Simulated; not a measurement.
**Tl3VSe4: sliding across a plane**

The task, for Tl3VSe4: slide the crystal rigidly across a (0 1 1) plane.

Method: DFT PBE+D3(BJ), scalar-relativistic, plane waves, PAW.

2 further runs of the same task are left out: 2 set aside as unsound or not needed.

### 1 The structure to begin with

It takes space group I-43m (No. 217, cubic). Conventional cell: a = 7.715 Å, b = 7.715 Å, c = 7.715 Å, α = 90.00°, β = 90.00°, γ = 90.00°. Around V (site symmetry -43m) lie 4 Se at 2.29 Å. Tl (site symmetry -42m) has 4 Se at 3.15 Å as nearest neighbours. Se (site symmetry 3m) is surrounded by 1 V at 2.29 Å and 3 Tl at 3.15 Å.

Coordinates:

```xyz
16
Lattice="-3.8573 3.8573 -3.8573 -3.8573 -3.8573 3.8573 0.0000 7.7146 7.7146" Properties=species:S:1:pos:R:3 pbc="T T T"
V     0.0000    0.0000    0.0000
V    -3.8573    3.8573    3.8573
Tl   -3.8573    3.8573    0.0000
Tl   -3.8573    3.8573    7.7146
Tl   -3.8573    0.0000    3.8573
Tl   -3.8573    7.7146    3.8573
Tl   -3.8573    0.0000    0.0000
Tl    0.0000    3.8573    3.8573
Se   -5.1794    2.5352    2.5352
Se   -1.3221    6.3925    6.3925
Se   -1.3221    1.3221    1.3221
Se   -5.1794    5.1794    5.1794
Se   -2.5352    2.5352   -2.5352
Se   -2.5352    2.5352    5.1794
Se   -2.5352   -2.5352    2.5352
Se   -2.5352    5.1794    2.5352
```

It goes back to an entry of the Materials Project, which need not be the stable form.

It is built from the cell relaxed beforehand with the same method (28.70 Å³/atom).

### 2 The reference cell

The cell is repeated 2 times, 16 atoms in all. The reference gives a free energy of -118256.1933 eV, pressure 0.00 GPa, largest force 0.001 eV/Å and gap on the mesh 1.53 eV. It was computed beforehand with the settings of the runs below.

### 3 The scan: sliding across a plane

The cut lies on the cell's a–b face, a (0 1 1) plane of area 42.08 Å², between layers 1.87 Å apart (Se, Tl, V below, Se above); the cell is 10.9 Å thick. Vector c is tilted by f times 1·a + 0·b (length 6.681 Å) with the atoms' Cartesian places fixed: one unrelaxed fault per cell.

### 4 f = 0.200

Contents of input.yaml:

```yaml
crystal:
  lattice:
    - [-3.8573152954, 3.8573152954, -3.8573152954]
    - [-3.8573152954, -3.8573152954, 3.8573152954]
    - [-0.7714630591, 8.48609365, 6.9431675318]
  atoms:
    - { symbol: V, position: [-0.18286, 0.0, 0.9143] }
    - { symbol: V, position: [0.41714, 0.5, 0.4143] }
    - { symbol: Tl, position: [0.71714, 0.25, 0.1643] }
    - { symbol: Tl, position: [0.11714, 0.75, 0.6643] }
    - { symbol: Tl, position: [0.21714, 0.75, 0.1643] }
    - { symbol: Tl, position: [0.61714, 0.25, 0.6643] }
    - { symbol: Tl, position: [0.31714, 0.5, 0.9143] }
    - { symbol: Tl, position: [-0.08286, 0.0, 0.4143] }
    - { symbol: Se, position: [0.6227936146, 0.6713780122, 0.2429219878] }
    - { symbol: Se, position: [0.0227936146, 0.1713780122, 0.7429219878] }
    - { symbol: Se, position: [0.1542424098, 0.1713780122, 0.0856780122] }
    - { symbol: Se, position: [0.5542424098, 0.6713780122, 0.5856780122] }
    - { symbol: Se, position: [0.4743839755, 0.0, 0.9143] }
    - { symbol: Se, position: [0.0743839755, 0.5, 0.4143] }
    - { symbol: Se, position: [-0.18286, 0.6572439755, 0.9143] }
    - { symbol: Se, position: [0.41714, 0.1572439755, 0.4143] }
basis:
  ecutwfc: 420
kpoints:
  mp_grid: { grid: [4, 4, 3] }
hamiltonian:
  xc: pbe
  dispersion: d3bj
scf:
  occupations: { method: gaussian, width: 0.05 }
output:
  forces: true
  stress: true
  eigenvalues: true
```

Launch:

```
$ dft run input.yaml --threads 2 --pin off --max-ram 5120MiB --backend cpu --events-out ev --progress --plain --runs-dir out
```

Output (excerpt; [...] marks lines left out):

```text
Warning: RAYON_NUM_THREADS=2 ignored (pool sized by the plan → 2); use --threads N
[...]
Pseudopotentials: kind: paw
Pseudopotential: V, paw, valence charge 13, recommended cutoff 420 eV (normal), V.paw
Pseudopotential: Tl, paw, valence charge 13, recommended cutoff 420 eV (normal), Tl.paw
Pseudopotential: Se, paw, valence charge 16, recommended cutoff 420 eV (normal), Se.paw
Functional definition: PBE
[...]
Crystal: 16 atoms, lattice volume = 459.140 Å³
Basis set: ecut = 420 eV, 8997 PW (Γ), exchange–correlation on 90×90×150 points (8 copies of the dense FFT grid, shifted against one another)
Bands: 140, of which v1, the nominal top of the filled ones, is band 116 counted from 1 (115 counted from 0)
Symmetry: 1 space group operations
Space group: P1 (ITA 1), of the structure as read, at distance tolerance 7.7e-5 Å
k-points: 26 of 48 (time reversal used)
[...]
SCF iter   1: F=—  HF=-118254.320270 eV  |F-HF|=—  |Δ(HF+E_count)|=         —  Δρ=3.12e-3  dr2=6.98e-2  ethr=1.77e-3  ⟨swp⟩=6.0  Hψ=12482  notcnv=0  defer=12
[...]
SCF iter   7: F=-118254.317293 eV  HF=-118254.317293 eV  |F-HF|=4.16e-8  |Δ(HF+E_count)|=   4.70e-7  Δρ=3.30e-6  dr2=7.37e-8  ethr=4.31e-11  ⟨swp⟩=6.3  Hψ=14711  notcnv=0
[...]
SCF converged after 7 iterations
Free energy (F): -118254.317293 eV
[...]
E sigma→0 (E₀):  -118254.317293 eV
Fermi energy:    7.635649 eV
[...]
--- Forces (eV/Å), atoms counted from 1 ---
  atom   1  V     -0.82789851     1.23412256    -0.38940899
  atom   2  V     -0.04699442    -0.02758271     0.15623015
  atom   3  Tl     0.02370456    -0.08792100     0.22087629
  atom   4  Tl     0.00005524     0.03028275    -0.05129221
  atom   5  Tl     0.13154770     0.09484224     0.30725769
  atom   6  Tl    -0.01471722    -0.07738079     0.00792734
  atom   7  Tl    -0.15428120    -0.37910182    -0.48698583
  atom   8  Tl    -0.03408141    -0.06884014    -0.05941052
[...]
--- Stress (GPa, compression-positive) ---
       -0.692185       1.038525       0.021413
        1.038525      -1.368404       0.509669
        0.021413       0.509669       0.474057
  P = ⅓ Tr σ = -0.5288 GPa (-5.288 kbar)
--- Band table (eV; the first three rows and the last of 26) ---
[...]
```

It took 80 s on 2 threads of Arm Neoverse V2, shared host; peak memory 1.6 GiB.

### 5 At f = 0.400

Contents of input.yaml:

```yaml
crystal:
  lattice:
    - [-3.8573152954, 3.8573152954, -3.8573152954]
    - [-3.8573152954, -3.8573152954, 3.8573152954]
    - [-1.5429261182, 9.2575567091, 6.1717044727]
  atoms:
    - { symbol: V, position: [-0.36572, 0.0, 0.9143] }
    - { symbol: V, position: [0.33428, 0.5, 0.4143] }
    - { symbol: Tl, position: [0.68428, 0.25, 0.1643] }
    - { symbol: Tl, position: [-0.01572, 0.75, 0.6643] }
    - { symbol: Tl, position: [0.18428, 0.75, 0.1643] }
    - { symbol: Tl, position: [0.48428, 0.25, 0.6643] }
    - { symbol: Tl, position: [0.13428, 0.5, 0.9143] }
    - { symbol: Tl, position: [-0.16572, 0.0, 0.4143] }
    - { symbol: Se, position: [0.5742092171, 0.6713780122, 0.2429219878] }
    - { symbol: Se, position: [-0.1257907829, 0.1713780122, 0.7429219878] }
    - { symbol: Se, position: [0.1371068073, 0.1713780122, 0.0856780122] }
    - { symbol: Se, position: [0.4371068073, 0.6713780122, 0.5856780122] }
    - { symbol: Se, position: [0.2915239755, 0.0, 0.9143] }
    - { symbol: Se, position: [-0.0084760245, 0.5, 0.4143] }
    - { symbol: Se, position: [-0.36572, 0.6572439755, 0.9143] }
    - { symbol: Se, position: [0.33428, 0.1572439755, 0.4143] }
basis:
  ecutwfc: 420
kpoints:
  mp_grid: { grid: [4, 4, 3] }
hamiltonian:
  xc: pbe
  dispersion: d3bj
scf:
  occupations: { method: gaussian, width: 0.05 }
output:
  forces: true
  stress: true
  eigenvalues: true
```

Launch:

```
$ dft run input.yaml --threads 2 --pin off --max-ram 5120MiB --backend cpu --events-out ev --progress --plain --runs-dir out
```

Output (excerpt; [...] marks lines left out):

```text
Warning: RAYON_NUM_THREADS=2 ignored (pool sized by the plan → 2); use --threads N
[...]
Pseudopotentials: kind: paw
Pseudopotential: V, paw, valence charge 13, recommended cutoff 420 eV (normal), V.paw
Pseudopotential: Tl, paw, valence charge 13, recommended cutoff 420 eV (normal), Tl.paw
Pseudopotential: Se, paw, valence charge 16, recommended cutoff 420 eV (normal), Se.paw
Functional definition: PBE
[...]
Crystal: 16 atoms, lattice volume = 459.140 Å³
Basis set: ecut = 420 eV, 8971 PW (Γ), exchange–correlation on 90×90×160 points (8 copies of the dense FFT grid, shifted against one another)
Bands: 140, of which v1, the nominal top of the filled ones, is band 116 counted from 1 (115 counted from 0)
Symmetry: 1 space group operations
Space group: P1 (ITA 1), of the structure as read, at distance tolerance 7.7e-5 Å
k-points: 26 of 48 (time reversal used)
[...]
SCF converged after 12 iterations
Free energy (F): -118252.824764 eV
[...]
E sigma→0 (E₀):  -118252.821439 eV
Entropy (-TS):   -0.006649 eV (-0.416 meV/atom)
Fermi energy:    7.901873 eV
[...]
--- Forces (eV/Å), atoms counted from 1 ---
  atom   1  V     -0.13869026     0.47525135    -0.26673861
  atom   2  V     -0.08162795    -0.05252279    -0.06258991
  atom   3  Tl     0.24408897    -0.09971678     0.02347672
  atom   4  Tl     0.04016627     0.01933364     0.04625014
  atom   5  Tl    -0.00793643     0.50022406     0.31332471
  atom   6  Tl    -0.07993584    -0.08306216    -0.01966009
  atom   7  Tl     0.11653885    -0.22013851    -0.34226435
  atom   8  Tl     0.01093568    -0.02564508    -0.03397294
[...]
--- Stress (GPa, compression-positive) ---
        0.177011       0.086854      -0.274170
        0.086854       0.351584       0.523974
       -0.274170       0.523974       0.380505
  P = ⅓ Tr σ = 0.3030 GPa (3.030 kbar)
--- Band table (eV; the first three rows and the last of 26) ---
[...]
```

It took 96 s on 2 threads of Arm Neoverse V2, shared host; peak memory 1.6 GiB.

### 6 Point f = 0.600

Contents of input.yaml:

```yaml
crystal:
  lattice:
    - [-3.8573152954, 3.8573152954, -3.8573152954]
    - [-3.8573152954, -3.8573152954, 3.8573152954]
    - [-2.3143891772, 10.0290197681, 5.4002414137]
  atoms:
    - { symbol: V, position: [-0.54858, 0.0, 0.9143] }
    - { symbol: V, position: [0.25142, 0.5, 0.4143] }
    - { symbol: Tl, position: [0.65142, 0.25, 0.1643] }
    - { symbol: Tl, position: [-0.14858, 0.75, 0.6643] }
    - { symbol: Tl, position: [0.15142, 0.75, 0.1643] }
    - { symbol: Tl, position: [0.35142, 0.25, 0.6643] }
    - { symbol: Tl, position: [-0.04858, 0.5, 0.9143] }
    - { symbol: Tl, position: [-0.24858, 0.0, 0.4143] }
    - { symbol: Se, position: [0.5256248195, 0.6713780122, 0.2429219878] }
    - { symbol: Se, position: [-0.2743751805, 0.1713780122, 0.7429219878] }
    - { symbol: Se, position: [0.1199712049, 0.1713780122, 0.0856780122] }
    - { symbol: Se, position: [0.3199712049, 0.6713780122, 0.5856780122] }
    - { symbol: Se, position: [0.1086639755, 0.0, 0.9143] }
    - { symbol: Se, position: [-0.0913360245, 0.5, 0.4143] }
    - { symbol: Se, position: [-0.54858, 0.6572439755, 0.9143] }
    - { symbol: Se, position: [0.25142, 0.1572439755, 0.4143] }
basis:
  ecutwfc: 420
kpoints:
  mp_grid: { grid: [4, 4, 3] }
hamiltonian:
  xc: pbe
  dispersion: d3bj
scf:
  occupations: { method: gaussian, width: 0.05 }
output:
  forces: true
  stress: true
  eigenvalues: true
```

Launch:

```
$ dft run input.yaml --threads 2 --pin off --max-ram 5120MiB --backend cpu --events-out ev --progress --plain --runs-dir out
```

Output (excerpt; [...] marks lines left out):

```text
Warning: RAYON_NUM_THREADS=2 ignored (pool sized by the plan → 2); use --threads N
[...]
Pseudopotentials: kind: paw
Pseudopotential: V, paw, valence charge 13, recommended cutoff 420 eV (normal), V.paw
Pseudopotential: Tl, paw, valence charge 13, recommended cutoff 420 eV (normal), Tl.paw
Pseudopotential: Se, paw, valence charge 16, recommended cutoff 420 eV (normal), Se.paw
Functional definition: PBE
[...]
Crystal: 16 atoms, lattice volume = 459.140 Å³
Basis set: ecut = 420 eV, 8971 PW (Γ), exchange–correlation on 90×90×160 points (8 copies of the dense FFT grid, shifted against one another)
Bands: 140, of which v1, the nominal top of the filled ones, is band 116 counted from 1 (115 counted from 0)
Symmetry: 1 space group operations
Space group: P1 (ITA 1), of the structure as read, at distance tolerance 7.7e-5 Å
k-points: 26 of 48 (time reversal used)
[...]
SCF converged after 12 iterations
Free energy (F): -118252.839140 eV
[...]
E sigma→0 (E₀):  -118252.838728 eV
Entropy (-TS):   -0.000823 eV (-0.051 meV/atom)
Fermi energy:    8.237605 eV
[...]
--- Forces (eV/Å), atoms counted from 1 ---
  atom   1  V     -0.43501719     0.37588796    -0.20803034
  atom   2  V     -0.00060472    -0.14225234    -0.04394714
  atom   3  Tl     0.53199293    -0.02137155     0.19177988
  atom   4  Tl     0.07447841    -0.06702929    -0.04661148
  atom   5  Tl     0.10558860     0.51457279     0.31114851
  atom   6  Tl    -0.09349639    -0.20653396    -0.08316546
  atom   7  Tl    -0.00017086    -0.12866934    -0.07214578
  atom   8  Tl     0.02175767    -0.02476999    -0.02461195
[...]
--- Stress (GPa, compression-positive) ---
        0.817573      -0.385250      -0.308492
       -0.385250       1.230753       0.740485
       -0.308492       0.740485       0.906779
  P = ⅓ Tr σ = 0.9850 GPa (9.850 kbar)
--- Band table (eV; the first three rows and the last of 26) ---
[...]
```

It took 94 s on 2 threads of Arm Neoverse V2, shared host; peak memory 1.6 GiB.

### 7 All points together

The scan, with free energies counted from the undisturbed cell:

| f | γ (mJ/m²) | shear traction (GPa) | gap on the mesh (eV) |
| --- | --- | --- | --- |
| 0.000 | 0 | 0.0 | 1.53 |
| 0.200 | 714 | 6.8 | 0.74 |
| 0.400 | 1282 | 1.4 | 0.00 |
| 0.600 | 1277 | -2.2 | 0.12 |

Where the gap reads zero, the mesh chosen for the insulator is on the coarse side.

### 8 What came out

| quantity | value |
| --- | --- |
| highest fault energy sampled | 1282 mJ/m² at f = 0.400 |
| largest shear traction sampled | 6.8 GPa |

**Reading.** The highest point computed is 1282 mJ/m², at f = 0.400; the true top can lie between points. The values are for rigid blocks: relaxation normal to the plane would bring them down. The gap on the mesh, 1.53 eV at the start, reads zero at f = 0.400. Spin-orbit coupling is left out, which matters for the bands of Tl.
